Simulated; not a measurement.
**HSe+ (singlet): one geometry, many settings at distance Se1–H2 = 1.621 Å**

What do other methods and options give for HSe+ (singlet) at this geometry, and how long do they take?

Program: an electronic-structure code, Gaussian basis. Level of theory: the settings change from run to run. These are calculated values, not measurements.

19 further runs of the same task are left out: 1 for a mislabelled method, 14 that didn't finish, 4 set aside as unsound or not needed.

### 1 The system

The geometry derives from a PBE0/def2-TZVP stationary point (not a proven minimum). One bond is set to the value named and the two fragments are kept rigid. No spin-orbit coupling is included. The filled d shell of Se may be among the frozen orbitals whatever the setting's name suggests; the logs give the count.

2 atoms, charge 1, spin multiplicity 1.

Atoms are counted from 1 here; the program's logs count them from 0.

Bond lengths: Se1–H2 1.621 Å.

### 2 CASCI(2,2)/def2-SVPD

The input, in.yaml:

```yaml
crystal:
  periodic: [false, false, false]
  atoms:
    - {symbol: Se, position_ang: [0.000000, 0.000000, 0.000000]}
    - {symbol: H, position_ang: [0.000000, 0.000000, 1.621000]}
basis:
  gaussian: {orbitals: def2-SVPD}
total_charge: 1
correlation: {active_space: {window: {electrons: 2, orbitals: 2}, fixed_orbitals: true}}
scf: {lower_state_search: full}
output: {forces: true}
```

Launch:

```sh
> dft run in.yaml --threads 1 --pin off --events-out ev --progress --plain --max-ram 2393MiB
```

The log of the run:

```text
Functional definition: HF
  name "HF"
  cite "Fock, Z. Phys. 61, 126 (1930) doi:10.1007/BF01340294"
  parent pbe
  exchange = exact_x
  correlation = 0
472 factors; integrals over basis functions are off by at most 9.1e-4 eV
mean field evaluation 1: about -65299.1148 eV, gradient 9.2e0 eV
mean field evaluation 2: about -65299.1225 eV, gradient 9.2e0 eV
mean field evaluation 4: about -65299.2947 eV, gradient 7.5e-1 eV
mean field evaluation 8: about -65299.2982 eV, gradient 3.6e-4 eV
mean field evaluation 16: about -65299.2982 eV, gradient 1.6e-3 eV
mean field -65299.29824455 eV, -2399.7049490331 hartree, gradient 1.7e-6 eV, S^2 0.000000; 2 other end points of the search recorded, 0 dependent functions left out
reference -65299.29824455 eV, -2399.7049490331 hartree; 17, 17 occupied and 32, 32 virtual orbitals, 472 factors
state -65299.77370911 eV, -2399.7224220333 hartree
the calculation of the forces begins
Total energy: -65299.77370911 eV, -2399.7224220333 hartree
Atom 0 at     0.000000     0.000000     0.000000 Å, force    -0.000000     0.000000     2.487264 eV/Å
Atom 1 at     0.000000     0.000000     1.621000 Å, force     0.000000    -0.000000    -2.487264 eV/Å
Dipole moment:    -0.000000    -0.000000     0.277572 e Å
```

It took 0.57 s on 1 thread of Arm Neoverse V1, shared host.

From the report: 2 determinants; active occupations 1.32, 0.68.

### 3 BCCD(T)/cc-pVDZ

The input, in.yaml:

```yaml
crystal:
  periodic: [false, false, false]
  atoms:
    - {symbol: Se, position_ang: [0.000000, 0.000000, 0.000000]}
    - {symbol: H, position_ang: [0.000000, 0.000000, 1.621000]}
basis:
  gaussian: {orbitals: cc-pVDZ}
total_charge: 1
magnetization: {spin_polarized: true, initial_magnetization: 0}
hamiltonian: {xc: {name: B3LYP}}
correlation: {method: bccd_t, electrons: outside_noble_gas}
scf: {lower_state_search: off}
output: {forces: true}
```

Same command.

The log of the run, cut to the lines that bear on the results:

```text
Functional definition: B3LYP
  name "B3LYP"
  cite "Stephens, Devlin, Chabalowski & Frisch, J. Phys. Chem. 98, 11623 (1994) doi:10.1021/j100096a001"
  cite "Becke, Phys. Rev. A 38, 3098 (1988) doi:10.1103/PhysRevA.38.3098"
  cite "Lee, Yang & Parr, Phys. Rev. B 37, 785 (1988) doi:10.1103/PhysRevB.37.785"
  cite "Vosko, Wilk & Nusair, Can. J. Phys. 58, 1200 (1980) doi:10.1139/p80-159"
[...]
370 factors; integrals over basis functions are off by at most 1.6e-3 eV
[...]
mean field -65354.83269528 eV, -2401.7458024550 hartree, gradient 2.8e-6 eV, S^2 1.004554; 1 other end points of the search recorded, 0 dependent functions left out
14 core orbitals not correlated: weight in the atoms' cores, before any rotation towards them, 1.000 or more for the frozen orbitals, at most 0.000 for the correlated occupied ones
reference -65307.92541584 eV, -2400.0219917303 hartree; 3, 3 occupied and 15, 15 virtual orbitals, 370 factors
second order -2.15158475 eV of doubles, -0.11747436 eV of singles
cycle   1  -2.65116937 eV  change   -3.8e-1 eV  update   5.1e-2
[...]
cycle  13  -3.00935109 eV  change    1.0e-6 eV  update   3.9e-7
perturbative correction -0.19702406 eV, -0.0072405006 hartree
[...]
Total energy: -65311.13179099 eV, -2400.1398238436 hartree
Atom 0 at     0.000000     0.000000     0.000000 Å, force     0.000000     0.000000     1.859290 eV/Å
Atom 1 at     0.000000     0.000000     1.621000 Å, force     0.000000     0.000000    -1.859290 eV/Å
Dipole moment:    -0.000000    -0.000000     0.255308 e Å
Checks for a lower state left out: starts, cluster_reference, orbital_swaps, neighbouring_geometries, increment
```

Run time: 2.5 s. Hardware: 1 thread of Arm Neoverse V1, shared host.

From the report: ⟨S²⟩ of the determinant 1.005 (pure singlet: 0.00); correlation -3.2064 eV; largest double amplitude 0.36. The determinant is far from a pure spin state, so its energy mixes those of several spin states (harmless only where they are near-degenerate, as at dissociation).

### 4 BCCD(T) on RHF/def2-SVPD

The input, in.yaml:

```yaml
crystal:
  periodic: [false, false, false]
  atoms:
    - {symbol: Se, position_ang: [0.000000, 0.000000, 0.000000]}
    - {symbol: H, position_ang: [0.000000, 0.000000, 1.621000]}
basis:
  gaussian: {orbitals: def2-SVPD}
total_charge: 1
magnetization: {spin_polarized: false}
correlation: {method: bccd_t, electrons: outside_noble_gas, diis_vectors: 12}
scf: {omitted_lower_state_checks: [cluster_reference]}
```

The command is unchanged.

The log of the run, cut to the lines that bear on the results:

```text
Functional definition: HF
  name "HF"
  cite "Fock, Z. Phys. 61, 126 (1930) doi:10.1007/BF01340294"
  parent pbe
[...]
472 factors; integrals over basis functions are off by at most 9.1e-4 eV
[...]
mean field -65299.29824455 eV, -2399.7049490331 hartree, gradient 1.7e-6 eV, S^2 0.000000; 2 other end points of the search recorded, 0 dependent functions left out; unrestricted orbitals would lower it
14 core orbitals not correlated: weight in the atoms' cores, before any rotation towards them, 1.000 or more for the frozen orbitals, at most 0.000 for the correlated occupied ones
reference -65299.29824455 eV, -2399.7049490331 hartree; 3, 3 occupied and 32, 32 virtual orbitals, 472 factors
second order -2.59115384 eV of doubles, -0.00000000 eV of singles
cycle   1  -3.07795760 eV  change   -4.9e-1 eV  update   6.3e-2
[...]
cycle  12  -3.46319654 eV  change   -6.6e-6 eV  update   1.9e-6
perturbative correction -0.18974288 eV, -0.0069729222 hartree
Total energy: -65302.95118396 eV, -2399.8391920806 hartree
Checks for a lower state left out: cluster_reference
```

It took 0.69 s on 1 thread of Arm Neoverse V1, shared host.

From the report: correlation -3.6529 eV; largest double amplitude 0.42.

### 5 CASSCF(2,2)/aug-cc-pVDZ

The input, in.yaml:

```yaml
crystal:
  periodic: [false, false, false]
  atoms:
    - {symbol: Se, position_ang: [0.000000, 0.000000, 0.000000]}
    - {symbol: H, position_ang: [0.000000, 0.000000, 1.621000]}
basis:
  gaussian: {orbitals: aug-cc-pVDZ}
total_charge: 1
correlation: {active_space: {window: {electrons: 2, orbitals: 2}}}
output: {forces: true}
```

The command is unchanged.

The log of the run, cut to the lines that bear on the results:

```text
Functional definition: HF
  name "HF"
  cite "Fock, Z. Phys. 61, 126 (1930) doi:10.1007/BF01340294"
  parent pbe
[...]
494 factors; integrals over basis functions are off by at most 9.3e-4 eV
[...]
mean field -65306.57926780 eV, -2399.9725217025 hartree, gradient 1.1e-6 eV, S^2 0.000000; 2 other end points of the search recorded, 0 dependent functions left out
reference -65306.57926780 eV, -2399.9725217025 hartree; 17, 17 occupied and 28, 28 virtual orbitals, 494 factors
state -65307.27287406 eV, -2399.9980112624 hartree
[...]
Total energy: -65307.27287406 eV, -2399.9980112624 hartree
Atom 0 at     0.000000     0.000000     0.000000 Å, force    -0.000000     0.000000     2.411051 eV/Å
Atom 1 at     0.000000     0.000000     1.621000 Å, force     0.000000    -0.000000    -2.411051 eV/Å
Dipole moment:     0.000000     0.000000     0.273706 e Å
```

Wall time 0.96 s (1 thread of Arm Neoverse V1, shared host).

From the report: 4 determinants; active occupations 1.00, 1.00.

### 6 BCCD on UHF/def2-SVPD

The input, in.yaml:

```yaml
crystal:
  periodic: [false, false, false]
  atoms:
    - {symbol: Se, position_ang: [0.000000, 0.000000, 0.000000]}
    - {symbol: H, position_ang: [0.000000, 0.000000, 1.621000]}
basis:
  gaussian: {orbitals: def2-SVPD}
total_charge: 1
magnetization: {spin_polarized: true, initial_magnetization: 0}
correlation: {method: bccd, electrons: outside_noble_gas}
accuracy: high
```

Launched as before.

The log of the run, cut to the lines that bear on the results:

```text
Functional definition: HF
  name "HF"
  cite "Fock, Z. Phys. 61, 126 (1930) doi:10.1007/BF01340294"
  parent pbe
[...]
777 factors; integrals over basis functions are off by at most 4.8e-9 eV
[...]
mean field -65300.98798023 eV, -2399.7670456741 hartree, gradient 2.2e-8 eV, S^2 1.021999; 9 other end points of the search recorded, 0 dependent functions left out
determinant -65300.98798023 eV, -2399.7670456741 hartree, with singles and doubles -65303.94124001 eV, -2399.8755759690 hartree
determinant -65299.29825580 eV, -2399.7049494466 hartree, with singles and doubles -65302.75945926 eV, -2399.8321463275 hartree
determinant -65297.58466545 eV, -2399.6419761626 hartree, with singles and doubles -65300.23180932 eV, -2399.7392569056 hartree
14 core orbitals not correlated: weight in the atoms' cores, before any rotation towards them, 1.000 or more for the frozen orbitals, at most 0.000 for the correlated occupied ones
reference -65300.98798023 eV, -2399.7670456741 hartree; 3, 3 occupied and 32, 32 virtual orbitals, 777 factors
second order -2.15310927 eV of doubles, -0.00000000 eV of singles
cycle   1  -2.94487413 eV  change   -7.0e-2 eV  update   1.3e-2
[...]
cycle  26  -2.96473097 eV  change   2.6e-10 eV  update  2.3e-10
WARN: the results are in doubt because among natural orbitals full CI differs from the method by +0.931 eV
Total energy: -65303.95271121 eV, -2399.8759975279 hartree
In doubt: among natural orbitals full CI differs from the method by +0.931 eV
```

It took 4.4 s on 1 thread of Arm Neoverse V1, shared host.

From the report: ⟨S²⟩ of the determinant 1.022 (pure singlet: 0.00); correlation -2.9647 eV; largest double amplitude 0.34. The determinant is far from a pure spin state, so its energy mixes those of several spin states (harmless only where they are near-degenerate, as at dissociation). The program marks this result as in doubt; its last lines say why.

### 7 CCSDT on RHF/6-31G

The input, in.yaml:

```yaml
crystal:
  periodic: [false, false, false]
  atoms:
    - {symbol: Se, position_ang: [0.000000, 0.000000, 0.000000]}
    - {symbol: H, position_ang: [0.000000, 0.000000, 1.621000]}
basis:
  gaussian: {orbitals: 6-31G}
total_charge: 1
magnetization: {spin_polarized: false}
correlation: {method: ccsdt, electrons: outside_noble_gas}
output: {forces: true}
```

The command is unchanged.

The log of the run, cut to the lines that bear on the results:

```text
Functional definition: HF
  name "HF"
  cite "Fock, Z. Phys. 61, 126 (1930) doi:10.1007/BF01340294"
  parent pbe
[...]
455 factors; integrals over basis functions are off by at most 4.1e-8 eV
[...]
mean field -65297.47659390 eV, -2399.6380046064 hartree, gradient 2.0e-6 eV, S^2 0.000000; 2 other end points of the search recorded, 0 dependent functions left out; unrestricted orbitals would lower it
[...]
unrestricted determinant -65298.91926759 eV, -2399.6910218868 hartree, S^2 1.0004
14 core orbitals not correlated: weight in the atoms' cores, before any rotation towards them, 1.000 or more for the frozen orbitals, at most 0.000 for the correlated occupied ones
reference -65297.47659390 eV, -2399.6380046064 hartree; 3, 3 occupied and 14, 14 virtual orbitals, 455 factors
second order -1.11835330 eV of doubles, -0.00000000 eV of singles
cycle   1  -1.39725788 eV  change   -2.8e-1 eV  update   5.7e-2
[...]
cycle  17  -1.92903202 eV  change    3.0e-7 eV  update   4.3e-8
WARN: these amplitudes may be one of several solutions (largest doubles amplitude 0.96, level shift 0.00 eV)
[...]
Total energy: -65299.40562592 eV, -2399.7088952257 hartree
Atom 0 at     0.000000     0.000000     0.000000 Å, force     0.000000    -0.000000     1.372771 eV/Å
Atom 1 at     0.000000     0.000000     1.621000 Å, force     0.000000    -0.000000    -1.372771 eV/Å
Dipole moment:    -0.000000    -0.000000     0.268822 e Å
```

It took 1.1 s on 1 thread of Arm Neoverse V1, shared host.

From the report: correlation -1.9290 eV; T1 0.009; largest double amplitude 0.96. The report flags that the cluster equations may have other roots.

### 8 CCSD on UHF/def2-SVP

The input, in.yaml:

```yaml
crystal:
  periodic: [false, false, false]
  atoms:
    - {symbol: Se, position_ang: [0.000000, 0.000000, 0.000000]}
    - {symbol: H, position_ang: [0.000000, 0.000000, 1.621000]}
basis:
  gaussian: {orbitals: def2-SVP, fitting: {mean_field: def2-universal-jkfit}}
total_charge: 1
magnetization: {spin_polarized: true, initial_magnetization: 0}
correlation: {method: ccsd, electrons: outside_noble_gas}
scf: {lower_state_search: light}
```

Launched as before.

The log of the run, cut to the lines that bear on the results:

```text
Functional definition: HF
  name "HF"
  cite "Fock, Z. Phys. 61, 126 (1930) doi:10.1007/BF01340294"
  parent pbe
[...]
284 factors; integrals over basis functions are off by at most 4.6e-1 eV
[...]
mean field -65300.93853457 eV, -2399.7652285796 hartree, gradient 1.8e-6 eV, S^2 1.020315; 9 other end points of the search recorded, 0 dependent functions left out
determinant -65300.93853457 eV, -2399.7652285796 hartree, with singles and doubles -65303.83014462 eV, -2399.8714932890 hartree
determinant -65299.25584960 eV, -2399.7033910474 hartree, with singles and doubles -65302.64843203 eV, -2399.8280661522 hartree
determinant -65297.54162268 eV, -2399.6403943701 hartree, with singles and doubles -65300.11802054 eV, -2399.7350752450 hartree
14 core orbitals not correlated: weight in the atoms' cores, before any rotation towards them, 1.000 or more for the frozen orbitals, at most 0.000 for the correlated occupied ones
reference -65300.93853457 eV, -2399.7652285796 hartree; 3, 3 occupied and 20, 20 virtual orbitals, 284 factors
second order -2.10501420 eV of doubles, -0.00000000 eV of singles
cycle   1  -2.89238683 eV  change   -7.8e-4 eV  update   3.7e-3
[...]
cycle   9  -2.90238450 eV  change   -8.7e-7 eV  update   2.5e-6
WARN: the results are in doubt because among natural orbitals full CI differs from the method by +0.918 eV
Total energy: -65303.84091907 eV, -2399.8718892426 hartree
In doubt: among natural orbitals full CI differs from the method by +0.918 eV
```

Wall time 1.5 s (1 thread of Arm Neoverse V1, shared host).

From the report: ⟨S²⟩ of the determinant 1.020 (pure singlet: 0.00); correlation -2.9024 eV; T1 0.010; largest double amplitude 0.33. The determinant is far from a pure spin state, so its energy mixes those of several spin states (harmless only where they are near-degenerate, as at dissociation). The program marks this result as in doubt; its last lines say why.

### 9 CASSCF(6,7)/aug-cc-pVDZ

The input, in.yaml:

```yaml
crystal:
  periodic: [false, false, false]
  atoms:
    - {symbol: Se, position_ang: [0.000000, 0.000000, 0.000000]}
    - {symbol: H, position_ang: [0.000000, 0.000000, 1.621000]}
basis:
  gaussian: {orbitals: aug-cc-pVDZ}
total_charge: 1
correlation: {active_space: {window: {electrons: 6, orbitals: 7}}}
```

Launched as before.

The log of the run:

```text
Functional definition: HF
  name "HF"
  cite "Fock, Z. Phys. 61, 126 (1930) doi:10.1007/BF01340294"
  parent pbe
  exchange = exact_x
  correlation = 0
494 factors; integrals over basis functions are off by at most 9.3e-4 eV
mean field evaluation 1: about -65306.4145 eV, gradient 7.0e0 eV
mean field evaluation 2: about -65306.4184 eV, gradient 7.0e0 eV
mean field evaluation 4: about -65306.5775 eV, gradient 4.8e-1 eV
mean field evaluation 8: about -65306.5793 eV, gradient 1.3e-4 eV
mean field evaluation 16: about -65306.5793 eV, gradient 1.4e-3 eV
mean field -65306.57926780 eV, -2399.9725217025 hartree, gradient 1.1e-6 eV, S^2 0.000000; 2 other end points of the search recorded, 0 dependent functions left out
reference -65306.57926780 eV, -2399.9725217025 hartree; 17, 17 occupied and 28, 28 virtual orbitals, 494 factors
state -65308.84801699 eV, -2400.0558966974 hartree
Total energy: -65308.84801699 eV, -2400.0558966974 hartree
```

Run time: 4.8 s. Hardware: 1 thread of Arm Neoverse V1, shared host.

From the report: 1,225 determinants; active occupations 1.98, 1.95, 1.01, 0.99, 0.04, 0.02, 0.01.

### 10 CCSD/6-31G*

The input, in.yaml:

```yaml
crystal:
  periodic: [false, false, false]
  atoms:
    - {symbol: Se, position_ang: [0.000000, 0.000000, 0.000000]}
    - {symbol: H, position_ang: [0.000000, 0.000000, 1.621000]}
basis:
  gaussian: {orbitals: "6-31G*"}
total_charge: 1
magnetization: {spin_polarized: true, initial_magnetization: 0}
hamiltonian: {xc: {name: r2SCAN}}
correlation: {method: ccsd, electrons: outside_noble_gas}
accuracy: high
output: {forces: true}
```

Same command.

The log of the run, cut to the lines that bear on the results:

```text
Functional definition: r2SCAN
  name "r2SCAN"
  cite "Furness, Kaplan, Ning, Perdew & Sun, J. Phys. Chem. Lett. 11, 8208 (2020) doi:10.1021/acs.jpclett.0c02405"
  cite "Furness, Kaplan, Ning, Perdew & Sun, J. Phys. Chem. Lett. 11, 9248 (2020) doi:10.1021/acs.jpclett.0c03077"
  parent r2scan
[...]
545 factors; integrals over basis functions are off by at most 3.2e-9 eV
[...]
mean field -65346.00325046 eV, -2401.4213263425 hartree, gradient 2.4e-8 eV, S^2 1.008453; 6 other end points of the search recorded, 0 dependent functions left out
14 core orbitals not correlated: weight in the atoms' cores, before any rotation towards them, 1.000 or more for the frozen orbitals, at most 0.000 for the correlated occupied ones
reference -65300.42466152 eV, -2399.7463440933 hartree; 3, 3 occupied and 20, 20 virtual orbitals, 545 factors
second order -1.98983717 eV of doubles, -0.10310842 eV of singles
cycle   1  -2.47385503 eV  change   -3.8e-1 eV  update   5.3e-2
[...]
cycle  23  -2.85701476 eV  change  -1.8e-10 eV  update  1.7e-10
WARN: the results are in doubt because among natural orbitals full CI differs from the method by +1.194 eV
[...]
Total energy: -65303.28167628 eV, -2399.8513374492 hartree
Atom 0 at     0.000000     0.000000     0.000000 Å, force     0.000000     0.000000     1.778166 eV/Å
Atom 1 at     0.000000     0.000000     1.621000 Å, force     0.000000    -0.000000    -1.778166 eV/Å
Dipole moment:     0.000000    -0.000000     0.250781 e Å
In doubt: among natural orbitals full CI differs from the method by +1.194 eV
```

Run time: 21 s. Hardware: 1 thread of Arm Neoverse V1, shared host.

From the report: ⟨S²⟩ of the determinant 1.008 (pure singlet: 0.00); correlation -2.8570 eV; T1 0.012; largest double amplitude 0.38. The determinant is far from a pure spin state, so its energy mixes those of several spin states (harmless only where they are near-degenerate, as at dissociation). The orbitals are Kohn-Sham ones, so correlation energy and T1 don't compare with those on Hartree-Fock orbitals. The program marks this result as in doubt; its last lines say why.

### 11 The runs in one table

Where basis and cores are those of an earlier FCI/aug-cc-pVDZ run (-65310.3470 eV), and the state is the same kind, the miss against it is given. † marks a result that the program doubts.

```
                              level         correlated  functions  energy (eV)  from FCI (meV)    time
               CASCI(2,2)/def2-SVPD                            49  -65299.7737                  0.57 s
BCCD(T)/cc-pVDZ (on B3LYP orbitals)  outside noble gas         32  -65311.1318                   2.5 s
           BCCD(T) on RHF/def2-SVPD  outside noble gas         49  -65302.9512                  0.69 s
            CASSCF(2,2)/aug-cc-pVDZ                            45  -65307.2729          3074.1  0.96 s
            BCCD on UHF/def2-SVPD †  outside noble gas         49  -65303.9527                   4.4 s
               CCSDT on RHF/6-31G †  outside noble gas         31  -65299.4056                   1.1 s
             CCSD on UHF/def2-SVP †  outside noble gas         37  -65303.8409                   1.5 s
            CASSCF(6,7)/aug-cc-pVDZ                            45  -65308.8480          1499.0   4.8 s
 CCSD/6-31G* (on r2SCAN orbitals) †  outside noble gas         37  -65303.2817                    21 s
```

### 12 Outcome

| quantity | value |
| --- | --- |
| runs | 9 |
| quickest | CASCI(2,2)/def2-SVPD, 0.57 s |
| slowest | CCSD/6-31G* (on r2SCAN orbitals) †, 21 s |

What this shows: Total energies in different bases, with other cores or another treatment of relativity can't be set against each other. CCSD/6-31G* (on r2SCAN orbitals) † took 37 times as long as CASCI(2,2)/def2-SVPD; the jobs differ in more than the method. Hartree-Fock, CASSCF and CASCI lack dynamic correlation by design.
